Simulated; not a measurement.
# Ti: symmetry broken, then relaxed

Aim: for Ti, disturb the structure and relax it again.

Computed with an electronic-structure code (DFT r2SCAN, scalar-relativistic, plane waves, PAW, unless a step's input says otherwise).

2 further runs of the same task are left out: 2 set aside as unsound or not needed.

## Step 1: The starting structure

It takes space group Fm-3m (No. 225, cubic). Conventional cell: a = 4.110 Å, b = 4.110 Å, c = 4.110 Å, α = 90.00°, β = 90.00°, γ = 90.00°. Ti (site symmetry m-3m) has 12 Ti at 2.91 Å as nearest neighbours.

As a file:

```
CELL_PARAMETERS angstrom
0.00000 -2.05515 -2.05515
0.00000 2.05515 -2.05515
4.11030 0.00000 0.00000
ATOMIC_POSITIONS crystal
Ti 0.50000 0.50000 0.50000
Ti 0.00000 0.00000 0.00000
```

It is built from the cell relaxed beforehand with the same method (17.36 Å³/atom).

## Step 2: The reference: the undisturbed cell on the scan's mesh

File input.yaml:

```yaml
crystal:
  lattice:
    - [0.0, -2.0551516152, -2.0551516152]
    - [0.0, 2.0551516152, -2.0551516152]
    - [4.1103032304, 0.0, 0.0]
  atoms:
    - { symbol: Ti, position: [0.5, 0.5, 0.5] }
    - { symbol: Ti, position: [0.0, 0.0, 0.0] }
basis:
  ecutwfc: 500
kpoints:
  mp_grid: { grid: [12, 12, 8] }
hamiltonian:
  xc: r2scan
scf:
  occupations: { method: gaussian, width: 0.15 }
output:
  forces: true
  stress: true
  eigenvalues: true
  write_density: true
  write_potential: true
  elf: true
  volumetric_format: npy
```

Launch:

```bash
$ dft run input.yaml --threads 1 --pin off --max-ram 2560MiB --backend cpu --events-out ev --progress --plain --runs-dir out
```

Standard output:

```text
Warning: RAYON_NUM_THREADS=1 ignored (pool sized by the plan → 1); use --threads N
Engine: dft, x86_64-unknown-linux-gnu
Pseudopotentials: kind: paw
Pseudopotential: Ti, paw, valence charge 12, recommended cutoff 500 eV (meta_gga), Ti.paw
Functional definition: r2SCAN
  parameter k0 = 0.174
  parameter k1 = 0.065
  parameter a1 = 4.9479
  exchange = r2scan_x(k0 = k0, k1 = k1, a1 = a1)
  correlation = r2scan_c
Crystal: 2 atoms, lattice volume = 34.721 Å³
Basis set: ecut = 500 eV, 903 PW (Γ), exchange–correlation on 96×96×120 points (64 copies of the dense FFT grid, shifted against one another)
Bands: 16, of which v1, the nominal top of the filled ones, is band 12 counted from 1 (11 counted from 0)
Symmetry: 32 space group operations
Space group: Fm-3m (ITA 225), of the structure as read, at distance tolerance 3.3e-5 Å
k-points: 140 of 1152
Non-local potential: Ti, projectors of the file, l = 0: 3, l = 1: 2, l = 2: 3, l = 3: 1
PAW form: soft (Blöchl's): semilocal exchange-correlation on the pseudo side does not see the compensation charge
PAW frozen core: Ti, regenerated for the run's functional (the file was generated under x = pbe(κ = 0.804, μ = 0.2195149727645171), c = pbe(β = 0.06672455060314922))
PAW one-centre angular grid: Ti, 590 points (default); XC on 160 Gauss nodes
Initial density: superposition of atomic densities (neutral atoms: chi_scale 0, normalization atom), corrected by the library's trained network
Initial wavefunctions: pseudopotential atomic-orbital guess
Functional: x = r2scan, c = r2scan; τ floored in thin density (d = 2e-4 eV/Å³)
SCF iter   1: F=—  HF=-5008.577723 eV  |F-HF|=—  |Δ(HF+E_count)|=         —  Δρ=1.57e-2  dr2=7.92e-2  dr2_τ=1.61e-2  ethr=1.77e-3  ⟨swp⟩=3.5  Hψ=8961  notcnv=0
preconditioner: auto → none  [metal: Δε(μ)=0.008 eV  Ē_g=3.121 eV  σ=0.150 eV  W_gap=0.03  n_scr=6 (ndim 8)  ℏωp=17.8 eV  f_vac=0.000  D(μ)=3.28/eV (n_scr^D=36)  sad-step TF]
SCF iter   2: F=—  HF=-5008.612810 eV  |F-HF|=—  |Δ(HF+E_count)|=   3.51e-2  Δρ=4.79e-3  dr2=7.98e-3  dr2_τ=7.72e-4  ethr=3.30e-4  ⟨swp⟩=2.3  Hψ=5015  notcnv=0  defer=5
SCF iter   3: F=—  HF=-5008.612851 eV  |F-HF|=—  |Δ(HF+E_count)|=   4.14e-5  Δρ=1.35e-3  dr2=2.51e-4  dr2_τ=1.01e-4  ethr=3.33e-5  ⟨swp⟩=2.9  Hψ=3997  notcnv=0  defer=5
SCF iter   4: F=—  HF=-5008.613354 eV  |F-HF|=—  |Δ(HF+E_count)|=   5.03e-4  Δρ=3.44e-4  dr2=1.64e-5  dr2_τ=2.97e-6  ethr=1.05e-6  ⟨swp⟩=2.0  Hψ=3658  notcnv=0  defer=5
SCF iter   5: F=—  HF=-5008.613391 eV  |F-HF|=—  |Δ(HF+E_count)|=   3.68e-5  Δρ=1.44e-5  dr2=2.55e-8  dr2_τ=8.47e-9  ethr=6.83e-8  ⟨swp⟩=2.0  Hψ=3884  notcnv=0  defer=5
SCF iter   6: F=-5008.613391 eV  HF=-5008.613391 eV  |F-HF|=2.29e-9  |Δ(HF+E_count)|=   1.16e-8  Δρ=3.25e-6  dr2=3.78e-9  dr2_τ=1.16e-10  ethr=1.06e-10  ⟨swp⟩=4.2  Hψ=11584  notcnv=0
SCF 1 converged in 6 iterations: F = -5008.613391 eV  dr2 = 3.78e-9
SCF converged after 6 iterations
Free energy (F): -5008.613391 eV
Harris-Foulkes:  -5008.613391 eV  (|F-HF|=2.29e-9)
Internal energy: -5008.575639 eV  (E = F + TS)
E sigma→0 (E₀):  -5008.594515 eV
Entropy (-TS):   -0.037752 eV (-18.876 meV/atom)
Fermi energy:    13.258131 eV
--- Per-component energies (eV) ---
  E_band       = -340.826879
  E_kinetic    = 544.928186
  E_local      = -1618.170706  (includes V_loc(G=0)·N_el)
  E_nonlocal   = 14.640561
  E_hartree    = 662.492890
  E_xc         = -185.575551
  E_vxc        = -265.339742  (∫ρ·V_xc dr)
  E_paw        = -2113.431832  (= ΣΔE_a)
  E_vpaw       = -360.178122  (= ΣTr[D̂ρ^β])
  E_aug_tail   = 0.000178  (compensation charges beyond the density's cutoff)
  E_vtau       = 18.303852  (kinetic-family band-sum trace: ∫τ·v_τ [+ j·A + Jᵃ·Aᵃ] dr)
  E_ewald      = -2312.952452
  E_core_change = -0.506914  (= ΣΔE_core)
  E_smearing   = -0.037752  (= −TS)
  E_closure    = 0.000000  (closes the sum)
  Σ components = -5008.613391   (vs F -5008.613391, Δ=0.00e0)
--- Forces (eV/Å), atoms counted from 1 ---
  atom   1  Ti     0.00000000     0.00000000     0.00000000
  atom   2  Ti     0.00000000     0.00000000     0.00000000
  max |Σ_I F_I| component: 2.37e-30 eV/Å
--- Stress (GPa, compression-positive) ---
        0.172419      -0.000000       0.000000
       -0.000000      -0.018840       0.000000
        0.000000      -0.000000      -0.018840
  P = ⅓ Tr σ = 0.0449 GPa (0.449 kbar)
--- Band table (eV; the first three rows and the last of 140) ---
  k-point 0: bands = ["-45.8124", "-45.6426", "-21.2551", "-20.8465", "-20.8465", "-20.6055", "-20.6042", "-20.6042", "6.7551", "10.6027", "11.4811", "14.2506", "14.2506", "14.2507", "16.0531", "16.0548"]
  k-point 1: bands = ["-45.8060", "-45.6491", "-21.2325", "-20.8374", "-20.8374", "-20.6325", "-20.6135", "-20.6135", "6.9316", "10.6021", "11.5653", "14.1144", "14.3272", "14.3272", "15.6674", "15.9257"]
  k-point 2: bands = ["-45.7877", "-45.6675", "-21.1674", "-20.8114", "-20.8114", "-20.7086", "-20.6400", "-20.6400", "7.4430", "10.4922", "11.8117", "13.7453", "14.5551", "14.5551", "14.8921", "15.5701"]
  k-point 139: bands = ["-45.6422", "-45.6422", "-21.0526", "-21.0526", "-21.0526", "-21.0526", "-20.8584", "-20.8584", "11.6929", "11.6929", "12.8356", "12.8356", "12.8356", "12.8356", "15.6382", "15.6382"]
```

Run time: 15 s. Hardware: 1 thread of AMD EPYC (Zen 3), shared host; peak memory 0.45 GiB.

Axes a, b and c in the maps are those of this run's conventional cell (a, b, c = 4.110, 4.110, 4.110 Å).

Density in a lattice plane of the grid's cell (edges 4.11 and 4.11 Å, at 0.000 of the third edge), which holds Ti.

Ten even steps from ' ' (0.17 e/Å³) to '@' (10.19 e/Å³):
```
@@%%**==..                              ..==**%%
****==::..                              ..::==**
--::....                                  ....::
                                                
                                                
                                                
                  ....::--::....                
                ..::==******==::..              
                ..==**%%@@%%**==..              
                ::==##@@@@@@##==::              
                ..==**%%@@%%**==..              
                ..::==******==::..              
                  ....::--::....                
                                                
                                                
                                                
--::....                                  ....::
****==::..                              ..::==**
@@%%**==..                              ..==**%%
@@@@##==::                              ::==##@@
```
Columns run along the first of these edges and rows up along the second, over one cell in 24 and 20 even steps from the bottom left corner. Atoms in the plane (fractional): Ti at (0.50, 0.50), Ti at (0.00, 0.00).

ELF in the same plane.

Ten even steps from ' ' (0.00) to '@' (0.77):
```
..--**##**--..::==**%%@@@@@@%%**==::..--**##**--
**##%%##++::..::==**##%%%%%%##**==::..::++##%%##
####**++--....--==++++++++++++++==--....--++**##
==----::....::------::::::::::------::....::----
........::::::::::..............::::::::::......
::::::------::....::----==----::....::------::::
++++++++==--....--++**######**++--....--==++++++
%%%%##**==::..::++##%%******%%##++::..::==**##%%
@@@@%%**==::..--**##**--..--**##**--..::==**%%@@
@@@@@@**==....--**##==      ==##**--....==**@@@@
@@@@%%**==::..--**##**--..--**##**--..::==**%%@@
%%%%##**==::..::++##%%******%%##++::..::==**##%%
++++++++==--....--++**######**++--....--==++++++
::::::------::....::----==----::....::------::::
........::::::::::..............::::::::::......
==----::....::------::::::::::------::....::----
####**++--....--==++++++++++++++==--....--++**##
**##%%##++::..::==**##%%%%%%##**==::..::++##%%##
..--**##**--..::==**%%@@@@@@%%**==::..--**##**--
    ==##**--....==**%%@@@@@@%%**==....--**##==  
```
Columns run along the first of these edges and rows up along the second, over one cell in 24 and 20 even steps from the bottom left corner. Atoms in the plane (fractional): Ti at (0.50, 0.50), Ti at (0.00, 0.00).

Both are smooth fields of the valence electrons: close to the nuclei they are not physical.

Maxima of ELF outside the ion cores: 0.77 between the atoms, 2.1 Å from Ti.

The cell is repeated 2 times, 2 atoms in all. The reference gives a free energy of -5008.6134 eV, pressure 0.04 GPa, largest force 0.000 eV/Å and gap on the mesh none (metal).

## Step 3: The disturbance

All atoms moved at random, sigma 0.05 Å a component. Displacements in the unstrained cell, with the mean shift removed:

| atom | ux (Å) | uy (Å) | uz (Å) |
| --- | --- | --- | --- |
| Ti1 | -0.030 | -0.020 | -0.027 |
| Ti2 | 0.030 | 0.020 | 0.027 |

## Step 4: Single point of the disturbed structure

input.yaml: that of step 2 with these lines changed.

```diff
@@ -6,4 +6,4 @@
   atoms:
-    - { symbol: Ti, position: [0.5, 0.5, 0.5] }
-    - { symbol: Ti, position: [0.0, 0.0, 0.0] }
+    - { symbol: Ti, position: [0.5113807656, 0.5016702511, 0.4926210965] }
+    - { symbol: Ti, position: [-0.0113807656, -0.0016702511, 0.0073789035] }
 basis:
```

Launch:

```bash
$ dft run input.yaml --threads 1 --pin off --max-ram 2560MiB --backend cpu --events-out ev --progress --plain --runs-dir out
```

Standard output:

```text
Warning: RAYON_NUM_THREADS=1 ignored (pool sized by the plan → 1); use --threads N
[... 9 set-up lines as earlier in the session ...]
Crystal: 2 atoms, lattice volume = 34.721 Å³
Basis set: ecut = 500 eV, 903 PW (Γ), exchange–correlation on 96×96×120 points (64 copies of the dense FFT grid, shifted against one another)
Bands: 16, of which v1, the nominal top of the filled ones, is band 12 counted from 1 (11 counted from 0)
Symmetry: 2 space group operations
Space group: P-1 (ITA 2), of the structure as read, at distance tolerance 3.3e-5 Å
k-points: 580 of 1152
[... 7 set-up lines as earlier in the session ...]
SCF iter   1: F=—  HF=-5008.562344 eV  |F-HF|=—  |Δ(HF+E_count)|=         —  Δρ=1.57e-2  dr2=8.01e-2  dr2_τ=1.62e-2  ethr=1.77e-3  ⟨swp⟩=3.4  Hψ=37442  notcnv=0
preconditioner: auto → none  [metal: Δε(μ)=0.001 eV  Ē_g=3.120 eV  σ=0.150 eV  W_gap=0.00  n_scr=6 (ndim 8)  ℏωp=17.8 eV  f_vac=0.000  D(μ)=3.24/eV (n_scr^D=36)  sad-step TF]
SCF iter   2: F=—  HF=-5008.598287 eV  |F-HF|=—  |Δ(HF+E_count)|=   3.59e-2  Δρ=4.87e-3  dr2=8.26e-3  dr2_τ=7.74e-4  ethr=3.34e-4  ⟨swp⟩=2.3  Hψ=20830  notcnv=0  defer=10
SCF iter   3: F=—  HF=-5008.598371 eV  |F-HF|=—  |Δ(HF+E_count)|=   8.46e-5  Δρ=1.38e-3  dr2=2.78e-4  dr2_τ=1.02e-4  ethr=3.44e-5  ⟨swp⟩=2.9  Hψ=16844  notcnv=0  defer=10
SCF iter   4: F=—  HF=-5008.598892 eV  |F-HF|=—  |Δ(HF+E_count)|=   5.21e-4  Δρ=4.02e-4  dr2=6.57e-5  dr2_τ=3.64e-6  ethr=1.16e-6  ⟨swp⟩=2.0  Hψ=15191  notcnv=0  defer=10
SCF iter   5: F=—  HF=-5008.598912 eV  |F-HF|=—  |Δ(HF+E_count)|=   1.97e-5  Δρ=1.71e-4  dr2=8.33e-6  dr2_τ=8.48e-7  ethr=2.74e-7  ⟨swp⟩=2.3  Hψ=13712  notcnv=0  defer=10
SCF iter   6: F=-5008.598919 eV  HF=-5008.598919 eV  |F-HF|=1.16e-8  |Δ(HF+E_count)|=   6.78e-6  Δρ=1.81e-5  dr2=4.95e-8  dr2_τ=2.57e-8  ethr=4.17e-10  ⟨swp⟩=5.2  Hψ=54705  notcnv=0
SCF 1 converged in 6 iterations: F = -5008.598919 eV  dr2 = 4.95e-8
SCF converged after 6 iterations
Free energy (F): -5008.598919 eV
Harris-Foulkes:  -5008.598919 eV  (|F-HF|=1.16e-8)
Internal energy: -5008.561586 eV  (E = F + TS)
E sigma→0 (E₀):  -5008.580252 eV
Entropy (-TS):   -0.037333 eV (-18.667 meV/atom)
Fermi energy:    13.261145 eV
--- Per-component energies (eV) ---
  E_band       = -340.818033
  E_kinetic    = 545.023751
  E_local      = -1620.687310  (includes V_loc(G=0)·N_el)
  E_nonlocal   = 14.679904
  E_hartree    = 663.731040
  E_xc         = -185.592185
  E_vxc        = -265.368184  (∫ρ·V_xc dr)
  E_paw        = -2113.464675  (= ΣΔE_a)
  E_vpaw       = -360.232579  (= ΣTr[D̂ρ^β])
  E_aug_tail   = 0.000184  (compensation charges beyond the density's cutoff)
  E_vtau       = 18.307680  (kinetic-family band-sum trace: ∫τ·v_τ [+ j·A + Jᵃ·Aᵃ] dr)
  E_ewald      = -2311.745380
  E_core_change = -0.506914  (= ΣΔE_core)
  E_smearing   = -0.037333  (= −TS)
  E_closure    = 0.000000  (closes the sum)
  Σ components = -5008.598919   (vs F -5008.598919, Δ=0.00e0)
--- Forces (eV/Å), atoms counted from 1 ---
  atom   1  Ti     0.25597564     0.12615915     0.16923369
  atom   2  Ti    -0.25597564    -0.12615915    -0.16923369
  max |Σ_I F_I| component: 0.00e0 eV/Å
--- Stress (GPa, compression-positive) ---
        0.469488       0.089457       0.115998
        0.089459       0.039994       0.101683
        0.116001       0.101682       0.153911
  P = ⅓ Tr σ = 0.2211 GPa (2.211 kbar)
--- Band table (eV; the first three rows and the last of 580) ---
  k-point 0: bands = ["-45.8123", "-45.6390", "-21.2583", "-20.8466", "-20.8456", "-20.6060", "-20.5998", "-20.5984", "6.7595", "10.6004", "11.4767", "14.2362", "14.2444", "14.2734", "15.8267", "16.0535"]
  k-point 1: bands = ["-45.8060", "-45.6454", "-21.2359", "-20.8380", "-20.8367", "-20.6303", "-20.6109", "-20.6076", "6.9360", "10.5999", "11.5590", "14.1091", "14.3206", "14.3407", "15.5315", "16.0690"]
  k-point 2: bands = ["-45.7879", "-45.6635", "-21.1714", "-20.8147", "-20.8113", "-20.7037", "-20.6365", "-20.6337", "7.4473", "10.4912", "11.7991", "13.7422", "14.5467", "14.5619", "14.8287", "15.6394"]
  k-point 579: bands = ["-45.6403", "-45.6402", "-21.0892", "-21.0870", "-21.0221", "-21.0194", "-20.8522", "-20.8515", "11.6829", "11.6833", "12.7572", "12.7608", "12.9255", "12.9289", "15.6462", "15.6468"]
```

Wall time 53 s (1 thread of AMD EPYC (Zen 3), shared host); peak memory 0.68 GiB.

Density in a lattice plane of the grid's cell (edges 2.91 and 4.11 Å, at 0.502 of the third edge), which holds Ti.

Ten even steps from ' ' (0.17 e/Å³) to '@' (9.81 e/Å³):
```
                                
                                
                                
                                
                                
                                
            ..::::::..          
          ..--++**++==::        
        ..--++##%%%%**==..      
        ..--**@@@@@@##==::      
        ..--**%%@@@@##==..      
          ::==**##**++::..      
            ..::----::..        
                ..              
                                
                                
                                
                                
                                
                                
```
Columns run along the first of these edges and rows up along the second, over one cell in 16 and 20 even steps from the bottom left corner. Atoms in the plane (fractional): Ti at (0.51, 0.49).

ELF in the same plane.

Values, 12 rows by 8 columns:
```
0.32 0.36 0.49 0.64 0.70 0.65 0.51 0.38
0.54 0.52 0.47 0.40 0.36 0.39 0.47 0.53
0.65 0.54 0.26 0.12 0.10 0.12 0.24 0.52
0.56 0.34 0.15 0.36 0.48 0.40 0.17 0.29
0.35 0.17 0.36 0.63 0.46 0.60 0.45 0.14
0.25 0.12 0.46 0.50 0.06 0.40 0.55 0.12
0.38 0.18 0.39 0.61 0.37 0.57 0.48 0.15
0.62 0.37 0.18 0.45 0.56 0.49 0.22 0.31
0.72 0.59 0.26 0.12 0.12 0.12 0.23 0.56
0.60 0.56 0.46 0.35 0.30 0.34 0.46 0.57
0.35 0.38 0.49 0.62 0.67 0.63 0.51 0.40
0.22 0.27 0.46 0.68 0.77 0.69 0.48 0.29
```
Columns run along the first of these edges and rows up along the second, over one cell in 8 and 12 even steps from the bottom left corner. Atoms in the plane (fractional): Ti at (0.51, 0.49).

Both are smooth fields of the valence electrons: close to the nuclei they are not physical.

The highest ELF values outside the cores: 0.78 between the atoms, 2.0 Å from Ti.

(Part 1 of 2 ends here.)
